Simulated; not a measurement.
# GaPNH (triplet): SPW92, PBE, r2SCAN, PBE0, B3LYP over vertical spin and charge gaps and displaced geometries, cc-pVDZ, part 2 of 3

Gaussian basis; cc-pVDZ, all electrons in the functionals.

### 17 r2SCAN, charge 1, quartet

Input file in.yaml:

```yaml
crystal:
  periodic: [false, false, false]
  atoms:
    - {symbol: Ga, position_ang: [0.000001, -0.379916, 1.053510]}
    - {symbol: N, position_ang: [-0.000047, -0.190704, -0.757137]}
    - {symbol: P, position_ang: [0.000010, -0.326191, -2.280879]}
    - {symbol: H, position_ang: [0.000037, 0.896811, 1.984506]}
basis:
  gaussian: {orbitals: cc-pVDZ}
total_charge: 1
magnetization: {spin_polarized: true, initial_magnetization: 3}
hamiltonian: {xc: {name: r2SCAN}}
output: {forces: true}
```

Started as:

```bash
$ dft run in.yaml --threads 1 --pin off --events-out ev --progress --plain --max-ram 2393MiB
```

The log of the run:

```text
Functional definition: r2SCAN
  name "r2SCAN"
  cite "Furness, Kaplan, Ning, Perdew & Sun, J. Phys. Chem. Lett. 11, 8208 (2020) doi:10.1021/acs.jpclett.0c02405"
  cite "Furness, Kaplan, Ning, Perdew & Sun, J. Phys. Chem. Lett. 11, 9248 (2020) doi:10.1021/acs.jpclett.0c03077"
  parent r2scan
  parameter k0 = 0.174
  parameter k1 = 0.065
  parameter a1 = 4.9479
  exchange = r2scan_x(k0 = k0, k1 = k1, a1 = a1)
  correlation = r2scan_c
694 factors; integrals over basis functions are off by at most 9.5e-4 eV
mean field evaluation 1: about -63123.2193 eV, gradient 7.5e1 eV
mean field evaluation 2: about -62889.3552 eV, gradient 1.5e2 eV
mean field evaluation 4: about -63111.1143 eV, gradient 6.1e1 eV
mean field evaluation 8: about -63157.3554 eV, gradient 9.8e-1 eV
mean field evaluation 16: about -63157.3643 eV, gradient 2.5e-2 eV
mean field evaluation 32: about -63157.5177 eV, gradient 1.1e-1 eV
mean field evaluation 64: about -63157.5192 eV, gradient 3.4e-9 eV
mean field evaluation 96: about -63157.3583 eV, gradient 2.7e-1 eV
mean field evaluation 128: about -63157.0646 eV, gradient 2.3e0 eV
mean field -63157.51919385 eV, -2320.9960206698 hartree, gradient 3.4e-9 eV, S^2 3.767282; 8 other end points of the search recorded, 0 dependent functions left out
the calculation of the forces begins
reference -63157.51920787 eV, -2320.9960211850 hartree; 28, 25 occupied and 36, 39 virtual orbitals, 694 factors
Total energy: -63157.51920787 eV, -2320.9960211850 hartree
Atom 0 at     0.000001    -0.379916     1.053510 Å, force     0.000135     0.051678     2.473871 eV/Å
Atom 1 at    -0.000047    -0.190704    -0.757137 Å, force    -0.000572     0.981048     5.667173 eV/Å
Atom 2 at     0.000010    -0.326191    -2.280879 Å, force     0.000420    -0.752236    -8.006835 eV/Å
Atom 3 at     0.000037     0.896811     1.984506 Å, force     0.000017    -0.280489    -0.134208 eV/Å
Dipole moment:     0.000036    -0.033525    -0.231118 e Å
```

Wall time 78 s (1 thread of Arm Neoverse V2, shared host).

From the report: ⟨S²⟩ of the determinant 3.767 (pure quartet: 3.75).

From charge 0, triplet: +249.7 kcal/mol.

### 18 r2SCAN, displaced geometry v1

Input file in.yaml:

```yaml
crystal:
  periodic: [false, false, false]
  atoms:
    - {symbol: Ga, position_ang: [0.002338, -0.381761, 1.075731]}
    - {symbol: N, position_ang: [0.001457, -0.208691, -0.746069]}
    - {symbol: P, position_ang: [0.049478, -0.284868, -2.312424]}
    - {symbol: H, position_ang: [-0.053272, 0.875320, 1.982763]}
basis:
  gaussian: {orbitals: cc-pVDZ}
magnetization: {spin_polarized: true, initial_magnetization: 2}
hamiltonian: {xc: {name: r2SCAN}}
```

Same command.

The log of the run, cut to the lines that bear on the results:

```text
Functional definition: r2SCAN
  name "r2SCAN"
  cite "Furness, Kaplan, Ning, Perdew & Sun, J. Phys. Chem. Lett. 11, 8208 (2020) doi:10.1021/acs.jpclett.0c02405"
  cite "Furness, Kaplan, Ning, Perdew & Sun, J. Phys. Chem. Lett. 11, 9248 (2020) doi:10.1021/acs.jpclett.0c03077"
  parent r2scan
[...]
694 factors; integrals over basis functions are off by at most 9.1e-4 eV
[...]
mean field -63168.36299606 eV, -2321.3945230510 hartree, gradient 1.2e-5 eV, S^2 2.026033; 1 other end points of the search recorded, 0 dependent functions left out
reference -63168.36300956 eV, -2321.3945235471 hartree; 28, 26 occupied and 36, 38 virtual orbitals, 694 factors
Total energy: -63168.36300956 eV, -2321.3945235471 hartree
```

Run time: 7.5 s. Hardware: 1 thread of Arm Neoverse V2, shared host.

From the report: ⟨S²⟩ of the determinant 2.026 (pure triplet: 2.00).

From charge 0, triplet: -0.4 kcal/mol.

### 19 r2SCAN, displaced geometry v2

Input file in.yaml:

```yaml
crystal:
  periodic: [false, false, false]
  atoms:
    - {symbol: Ga, position_ang: [0.064569, -0.356167, 1.044351]}
    - {symbol: N, position_ang: [-0.100353, -0.158581, -0.754702]}
    - {symbol: P, position_ang: [-0.023676, -0.326492, -2.286624]}
    - {symbol: H, position_ang: [0.059460, 0.841240, 1.996975]}
basis:
  gaussian: {orbitals: cc-pVDZ}
magnetization: {spin_polarized: true, initial_magnetization: 2}
hamiltonian: {xc: {name: r2SCAN}}
output: {forces: true}
```

The command is unchanged.

The log of the run:

```text
Functional definition: r2SCAN
  name "r2SCAN"
  cite "Furness, Kaplan, Ning, Perdew & Sun, J. Phys. Chem. Lett. 11, 8208 (2020) doi:10.1021/acs.jpclett.0c02405"
  cite "Furness, Kaplan, Ning, Perdew & Sun, J. Phys. Chem. Lett. 11, 9248 (2020) doi:10.1021/acs.jpclett.0c03077"
  parent r2scan
  parameter k0 = 0.174
  parameter k1 = 0.065
  parameter a1 = 4.9479
  exchange = r2scan_x(k0 = k0, k1 = k1, a1 = a1)
  correlation = r2scan_c
694 factors; integrals over basis functions are off by at most 9.3e-4 eV
mean field evaluation 1: about -63158.6205 eV, gradient 4.6e1 eV
mean field evaluation 2: about -63083.6126 eV, gradient 1.0e2 eV
mean field evaluation 4: about -63165.7171 eV, gradient 1.7e1 eV
mean field evaluation 8: about -63168.3431 eV, gradient 2.9e-1 eV
mean field evaluation 16: about -63168.3444 eV, gradient 5.6e-4 eV
mean field -63168.34437143 eV, -2321.3938386083 hartree, gradient 1.0e-5 eV, S^2 2.024606; 1 other end points of the search recorded, 0 dependent functions left out
the calculation of the forces begins
reference -63168.34438499 eV, -2321.3938391067 hartree; 28, 26 occupied and 36, 38 virtual orbitals, 694 factors
Total energy: -63168.34438499 eV, -2321.3938391067 hartree
Atom 0 at     0.064569    -0.356167     1.044351 Å, force    -0.023888    -0.453078    -0.172770 eV/Å
Atom 1 at    -0.100353    -0.158581    -0.754702 Å, force     0.088682     0.119922     0.805130 eV/Å
Atom 2 at    -0.023676    -0.326492    -2.286624 Å, force    -0.040638    -0.106712    -0.990681 eV/Å
Atom 3 at     0.059460     0.841240     1.996975 Å, force    -0.024156     0.439868     0.358321 eV/Å
Dipole moment:     0.041977    -0.053019     0.034038 e Å
```

Wall time 8 s (1 thread of Arm Neoverse V2, shared host).

From the report: ⟨S²⟩ of the determinant 2.025 (pure triplet: 2.00).

From charge 0, triplet: +0.1 kcal/mol.

### 20 PBE0, charge 0, triplet

Input file in.yaml:

```yaml
crystal:
  periodic: [false, false, false]
  atoms:
    - {symbol: Ga, position_ang: [0.000001, -0.379916, 1.053510]}
    - {symbol: N, position_ang: [-0.000047, -0.190704, -0.757137]}
    - {symbol: P, position_ang: [0.000010, -0.326191, -2.280879]}
    - {symbol: H, position_ang: [0.000037, 0.896811, 1.984506]}
basis:
  gaussian: {orbitals: cc-pVDZ}
magnetization: {spin_polarized: true, initial_magnetization: 2}
hamiltonian: {xc: {name: PBE0}}
output: {orbitals: {seedname: orbitals}}
```

Launched as before.

The log of the run, cut to the lines that bear on the results:

```text
Functional definition: PBE0
  name "PBE0"
  cite "Adamo & Barone, J. Chem. Phys. 110, 6158 (1999) doi:10.1063/1.478522"
  cite "Perdew, Burke & Ernzerhof, Phys. Rev. Lett. 77, 3865 (1996) doi:10.1103/PhysRevLett.77.3865"
  parent pbe
[...]
694 factors; integrals over basis functions are off by at most 9.5e-4 eV
[...]
mean field -63157.92100520 eV, -2321.0107869646 hartree, gradient 3.4e-5 eV, S^2 2.019363; 2 other end points of the search recorded, 0 dependent functions left out
reference -63157.92103245 eV, -2321.0107879661 hartree; 28, 26 occupied and 36, 38 virtual orbitals, 694 factors
Total energy: -63157.92103245 eV, -2321.0107879661 hartree
```

It took 4.1 s on 1 thread of Arm Neoverse V2, shared host.

From the report: ⟨S²⟩ of the determinant 2.019 (pure triplet: 2.00).

### 21 PBE0, charge 0, singlet

Changes to in.yaml since step 20:

```diff
@@ -9,3 +9,3 @@
   gaussian: {orbitals: cc-pVDZ}
-magnetization: {spin_polarized: true, initial_magnetization: 2}
+magnetization: {spin_polarized: true, initial_magnetization: 0}
 hamiltonian: {xc: {name: PBE0}}
```

The command is unchanged.

The log of the run, cut to the lines that bear on the results:

```text
Functional definition: PBE0
  name "PBE0"
  cite "Adamo & Barone, J. Chem. Phys. 110, 6158 (1999) doi:10.1063/1.478522"
  cite "Perdew, Burke & Ernzerhof, Phys. Rev. Lett. 77, 3865 (1996) doi:10.1103/PhysRevLett.77.3865"
  parent pbe
[...]
694 factors; integrals over basis functions are off by at most 9.5e-4 eV
[...]
mean field -63157.85007421 eV, -2321.0081802987 hartree, gradient 8.7e-6 eV, S^2 0.710806; 8 other end points of the search recorded, 0 dependent functions left out
reference -63157.85010055 eV, -2321.0081812667 hartree; 27, 27 occupied and 37, 37 virtual orbitals, 694 factors
Total energy: -63157.85010055 eV, -2321.0081812667 hartree
```

Wall time 19 s (1 thread of Arm Neoverse V2, shared host).

From the report: ⟨S²⟩ of the determinant 0.711 (pure singlet: 0.00). The determinant is far from a pure spin state, so its energy mixes those of several spin states (harmless only where they are near-degenerate, as at dissociation).

From charge 0, triplet: +1.6 kcal/mol.

### 22 PBE0, charge 0, quintet

Changes to in.yaml since step 21:

```diff
@@ -9,3 +9,3 @@
   gaussian: {orbitals: cc-pVDZ}
-magnetization: {spin_polarized: true, initial_magnetization: 0}
+magnetization: {spin_polarized: true, initial_magnetization: 4}
 hamiltonian: {xc: {name: PBE0}}
```

The command is unchanged.

The log of the run, cut to the lines that bear on the results:

```text
Functional definition: PBE0
  name "PBE0"
  cite "Adamo & Barone, J. Chem. Phys. 110, 6158 (1999) doi:10.1063/1.478522"
  cite "Perdew, Burke & Ernzerhof, Phys. Rev. Lett. 77, 3865 (1996) doi:10.1103/PhysRevLett.77.3865"
  parent pbe
[...]
694 factors; integrals over basis functions are off by at most 9.5e-4 eV
[...]
mean field -63154.07604167 eV, -2320.8694871612 hartree, gradient 1.1e-5 eV, S^2 6.011158; 4 other end points of the search recorded, 0 dependent functions left out
reference -63154.07607005 eV, -2320.8694882042 hartree; 29, 25 occupied and 35, 39 virtual orbitals, 694 factors
Total energy: -63154.07607005 eV, -2320.8694882042 hartree
```

Run time: 7 s. Hardware: 1 thread of Arm Neoverse V2, shared host.

From the report: ⟨S²⟩ of the determinant 6.011 (pure quintet: 6.00).

From charge 0, triplet: +88.7 kcal/mol.

### 23 PBE0, charge 1, doublet

Changes to in.yaml since step 22:

```diff
@@ -9,3 +9,4 @@
   gaussian: {orbitals: cc-pVDZ}
-magnetization: {spin_polarized: true, initial_magnetization: 4}
+total_charge: 1
+magnetization: {spin_polarized: true, initial_magnetization: 1}
 hamiltonian: {xc: {name: PBE0}}
```

The command is unchanged.

The log of the run, cut to the lines that bear on the results:

```text
Functional definition: PBE0
  name "PBE0"
  cite "Adamo & Barone, J. Chem. Phys. 110, 6158 (1999) doi:10.1063/1.478522"
  cite "Perdew, Burke & Ernzerhof, Phys. Rev. Lett. 77, 3865 (1996) doi:10.1103/PhysRevLett.77.3865"
  parent pbe
[...]
694 factors; integrals over basis functions are off by at most 9.5e-4 eV
[...]
mean field -63151.04041656 eV, -2320.7579299960 hartree, gradient 3.9e-5 eV, S^2 0.768984; 2 other end points of the search recorded, 0 dependent functions left out
reference -63151.04044402 eV, -2320.7579310051 hartree; 27, 26 occupied and 37, 38 virtual orbitals, 694 factors
Total energy: -63151.04044402 eV, -2320.7579310051 hartree
```

Run time: 4.1 s. Hardware: 1 thread of Arm Neoverse V2, shared host.

From the report: ⟨S²⟩ of the determinant 0.769 (pure doublet: 0.75).

From charge 0, triplet: +158.7 kcal/mol.

Orbitals, density, ELF and potential are computed afterwards from the orbital file.

Frontier orbitals at PBE0/cc-pVDZ (alpha spin), with the share of their density that lies nearest to each atom:

```tsv
orbital	energy (eV)	lies on
HOMO	-11.34	Ga1 51 %; P3 27 %; H4 14 %
LUMO	-8.86	P3 62 %; N2 23 %; Ga1 13 %
```

ELF in a plane through or near 4 of the atoms.

Ten even steps from ' ' (0.00) to '@' (1.00):
```
                                                        
                                                        
            ......                                      
        ..::====--..                ......              
      ..==++####++--..            ::++****==            
      ::**%%%%%%**==::::::..      ++@@@@@@%%==..        
    ::**@@@@@@%%##**++++++++::  ::##@@@@@@@@@@++        
    ==##@@@@##----++**######--..--##@@@@@@@@@@##        
    ++%%@@@@--==::==%%##%%%%==..::++@@@@@@@@@@%%        
  ..++%%@@@@==##==--##--==%%--....::%%@@@@@@@@%%..      
    ++%%@@@@::::..++##--**%%::--**++::##@@@@%%++        
    ==##@@@@**--==**%%######..**==**::==%%%%++::        
    --**@@@@%%##******####++..++++##::--++++::          
    ..==##%%%%##++====++++--..::==--::--==--            
      ..==++++==::......::------::::======::            
        ..::::::        ..--++++++++****==..            
                          --##%%%%%%%%##--              
                          ::##%%@@@@%%**..              
                          ..--++++++--..                
                              ......                    
```
The map spans 9.8 Å across and 6.4 Å up, centred on the molecule. Atoms in the plane (x, y in Å): Ga1 (0.9, -0.6), N2 (-0.8, 0.0), P3 (-2.3, 0.2), H4 (2.1, 0.4).

On the surface of density 0.002 e/bohr³ the electrostatic potential runs from 4.36 to 7.44 V.

The spin density lies nearest to Ga1 46 %; P3 31 %; N2 12 % (beta excess); H4 11 %.

### 24 PBE0, charge 1, quartet

Changes to in.yaml since step 23:

```diff
@@ -10,4 +10,4 @@
 total_charge: 1
-magnetization: {spin_polarized: true, initial_magnetization: 1}
+magnetization: {spin_polarized: true, initial_magnetization: 3}
 hamiltonian: {xc: {name: PBE0}}
-output: {orbitals: {seedname: orbitals}}
+output: {forces: true, orbitals: {seedname: orbitals}}
```

The command is unchanged.

The log of the run:

```text
Functional definition: PBE0
  name "PBE0"
  cite "Adamo & Barone, J. Chem. Phys. 110, 6158 (1999) doi:10.1063/1.478522"
  cite "Perdew, Burke & Ernzerhof, Phys. Rev. Lett. 77, 3865 (1996) doi:10.1103/PhysRevLett.77.3865"
  parent pbe
  parameter a = 0.25
  parameter kappa = 0.804
  parameter beta = 0.06672455060314922
  exchange = (1 - a)*pbe_x(kappa = kappa, mu = beta*pi^2/3) + a*exact_x
  correlation = pbe_c(beta = beta)
694 factors; integrals over basis functions are off by at most 9.5e-4 eV
mean field evaluation 1: about -63117.1955 eV, gradient 7.1e1 eV
mean field evaluation 2: about -62920.4266 eV, gradient 1.4e2 eV
mean field evaluation 4: about -63115.7160 eV, gradient 5.2e1 eV
mean field evaluation 8: about -63146.8385 eV, gradient 7.3e-1 eV
mean field evaluation 16: about -63146.9338 eV, gradient 1.6e-1 eV
mean field evaluation 32: about -63147.1118 eV, gradient 1.1e0 eV
mean field evaluation 64: about -63146.5829 eV, gradient 5.6e0 eV
mean field -63147.18780281 eV, -2320.6163490521 hartree, gradient 3.1e-7 eV, S^2 3.764107; 6 other end points of the search recorded, 0 dependent functions left out
the calculation of the forces begins
reference -63147.18783141 eV, -2320.6163501030 hartree; 28, 25 occupied and 36, 39 virtual orbitals, 694 factors
Total energy: -63147.18783141 eV, -2320.6163501030 hartree
Atom 0 at     0.000001    -0.379916     1.053510 Å, force     0.000067    -0.085787     2.612605 eV/Å
Atom 1 at    -0.000047    -0.190704    -0.757137 Å, force    -0.000325     1.009194     5.153930 eV/Å
Atom 2 at     0.000010    -0.326191    -2.280879 Å, force     0.000269    -0.731275    -7.663721 eV/Å
Atom 3 at     0.000037     0.896811     1.984506 Å, force    -0.000012    -0.192132    -0.102814 eV/Å
Dipole moment:     0.000001    -0.034933    -0.274090 e Å
```

Wall time 14 s (1 thread of Arm Neoverse V2, shared host).

From the report: ⟨S²⟩ of the determinant 3.764 (pure quartet: 3.75).

From charge 0, triplet: +247.5 kcal/mol.

### 25 PBE0, displaced geometry v1

Input file in.yaml:

```yaml
crystal:
  periodic: [false, false, false]
  atoms:
    - {symbol: Ga, position_ang: [0.002338, -0.381761, 1.075731]}
    - {symbol: N, position_ang: [0.001457, -0.208691, -0.746069]}
    - {symbol: P, position_ang: [0.049478, -0.284868, -2.312424]}
    - {symbol: H, position_ang: [-0.053272, 0.875320, 1.982763]}
basis:
  gaussian: {orbitals: cc-pVDZ}
magnetization: {spin_polarized: true, initial_magnetization: 2}
hamiltonian: {xc: {name: PBE0}}
output: {orbitals: {seedname: orbitals}}
```

Launched as before.

The log of the run, cut to the lines that bear on the results:

```text
Functional definition: PBE0
  name "PBE0"
  cite "Adamo & Barone, J. Chem. Phys. 110, 6158 (1999) doi:10.1063/1.478522"
  cite "Perdew, Burke & Ernzerhof, Phys. Rev. Lett. 77, 3865 (1996) doi:10.1103/PhysRevLett.77.3865"
  parent pbe
[...]
694 factors; integrals over basis functions are off by at most 9.1e-4 eV
[...]
mean field -63157.92183093 eV, -2321.0108173095 hartree, gradient 3.0e-5 eV, S^2 2.024897; 2 other end points of the search recorded, 0 dependent functions left out
reference -63157.92185820 eV, -2321.0108183117 hartree; 28, 26 occupied and 36, 38 virtual orbitals, 694 factors
Total energy: -63157.92185820 eV, -2321.0108183117 hartree
```

Wall time 4.4 s (1 thread of Arm Neoverse V2, shared host).

From the report: ⟨S²⟩ of the determinant 2.025 (pure triplet: 2.00).

From charge 0, triplet: 0.0 kcal/mol.

Orbitals, density, ELF and potential are computed afterwards from the orbital file.

Frontier orbitals at PBE0/cc-pVDZ (alpha spin), with the share of their density that lies nearest to each atom:

```tsv
orbital	energy (eV)	lies on
HOMO-1	-5.87	Ga1 61 %; H4 17 %; P3 16 %
HOMO	-4.93	P3 59 %; N2 24 %; Ga1 15 %
LUMO	-2.32	P3 52 %; N2 35 %; Ga1 8 %
```

ELF in a plane through or near 4 of the atoms.

Ten even steps from ' ' (0.00) to '@' (1.00):
```
                                                        
                                                        
                                                        
          ..::::....                ::::::..            
        ::--====--::....          ::**####**::          
      ..==++****++==----::..    ..==@@@@@@@@**::        
    ..==##%%%%##****++++++==..  --##@@@@@@@@@@**        
    ::++%%%%++::--++####****::..--##@@@@@@@@@@%%..      
    --**%%%%::++--==%%######--..::++@@@@@@@@@@%%..      
    --**%%%%==++==--##--++%%==....::%%@@@@@@@@%%..      
    --**%%%%..::..++%%::++%%::--**++::**@@@@##==        
    ::++%%%%++--==**%%**####..++==##::--##**--..        
    ..--**####******####**++..==++**::--==--..          
      ::==****++++++++++==--..::==--::--==::            
        ..::--::::::::::..::----::--==++++--            
            ....          ::==++++++####**--            
                          ::**%%%%%%@@%%**::            
                          ::**%%@@@@@@%%==::            
                          ..==**####**==..              
                            ..::----::..                
```
The map spans 9.8 Å across and 6.4 Å up, centred on the molecule. Atoms in the plane (x, y in Å): Ga1 (1.0, -0.6), N2 (-0.8, -0.1), P3 (-2.3, 0.2), H4 (2.1, 0.5).

On the surface of density 0.002 e/bohr³ the electrostatic potential runs from -0.51 V near N2 to 1.41 V near Ga1.

The spin density lies nearest to P3 43 %; Ga1 38 %; N2 11 %; H4 8 %.

### 26 PBE0, displaced geometry v2

Input file in.yaml:

```yaml
crystal:
  periodic: [false, false, false]
  atoms:
    - {symbol: Ga, position_ang: [0.064569, -0.356167, 1.044351]}
    - {symbol: N, position_ang: [-0.100353, -0.158581, -0.754702]}
    - {symbol: P, position_ang: [-0.023676, -0.326492, -2.286624]}
    - {symbol: H, position_ang: [0.059460, 0.841240, 1.996975]}
basis:
  gaussian: {orbitals: cc-pVDZ}
magnetization: {spin_polarized: true, initial_magnetization: 2}
hamiltonian: {xc: {name: PBE0}}
output: {forces: true, orbitals: {seedname: orbitals}}
```

Launched as before.

The log of the run:

```text
Functional definition: PBE0
  name "PBE0"
  cite "Adamo & Barone, J. Chem. Phys. 110, 6158 (1999) doi:10.1063/1.478522"
  cite "Perdew, Burke & Ernzerhof, Phys. Rev. Lett. 77, 3865 (1996) doi:10.1103/PhysRevLett.77.3865"
  parent pbe
  parameter a = 0.25
  parameter kappa = 0.804
  parameter beta = 0.06672455060314922
  exchange = (1 - a)*pbe_x(kappa = kappa, mu = beta*pi^2/3) + a*exact_x
  correlation = pbe_c(beta = beta)
694 factors; integrals over basis functions are off by at most 9.3e-4 eV
mean field evaluation 1: about -63150.0017 eV, gradient 4.1e1 eV
mean field evaluation 2: about -63102.4875 eV, gradient 9.0e1 eV
mean field evaluation 4: about -63157.7603 eV, gradient 2.8e0 eV
mean field evaluation 8: about -63157.9016 eV, gradient 6.5e-1 eV
mean field evaluation 16: about -63157.9070 eV, gradient 8.1e-3 eV
mean field evaluation 32: about -63157.5273 eV, gradient 3.1e0 eV
mean field -63157.90703024 eV, -2321.0102733944 hartree, gradient 3.6e-5 eV, S^2 2.022976; 2 other end points of the search recorded, 0 dependent functions left out
the calculation of the forces begins
reference -63157.90705775 eV, -2321.0102744053 hartree; 28, 26 occupied and 36, 38 virtual orbitals, 694 factors
Total energy: -63157.90705775 eV, -2321.0102744053 hartree
Atom 0 at     0.064569    -0.356167     1.044351 Å, force    -0.012364    -0.595553    -0.212911 eV/Å
Atom 1 at    -0.100353    -0.158581    -0.754702 Å, force     0.075807     0.093448     0.472736 eV/Å
Atom 2 at    -0.023676    -0.326492    -2.286624 Å, force    -0.041306    -0.062864    -0.682685 eV/Å
Atom 3 at     0.059460     0.841240     1.996975 Å, force    -0.022137     0.564969     0.422861 eV/Å
Dipole moment:     0.044162    -0.049351     0.049894 e Å
```

Run time: 5.5 s. Hardware: 1 thread of Arm Neoverse V2, shared host.

From the report: ⟨S²⟩ of the determinant 2.023 (pure triplet: 2.00).

From charge 0, triplet: +0.3 kcal/mol.

(Continued in part 3 of 3.)
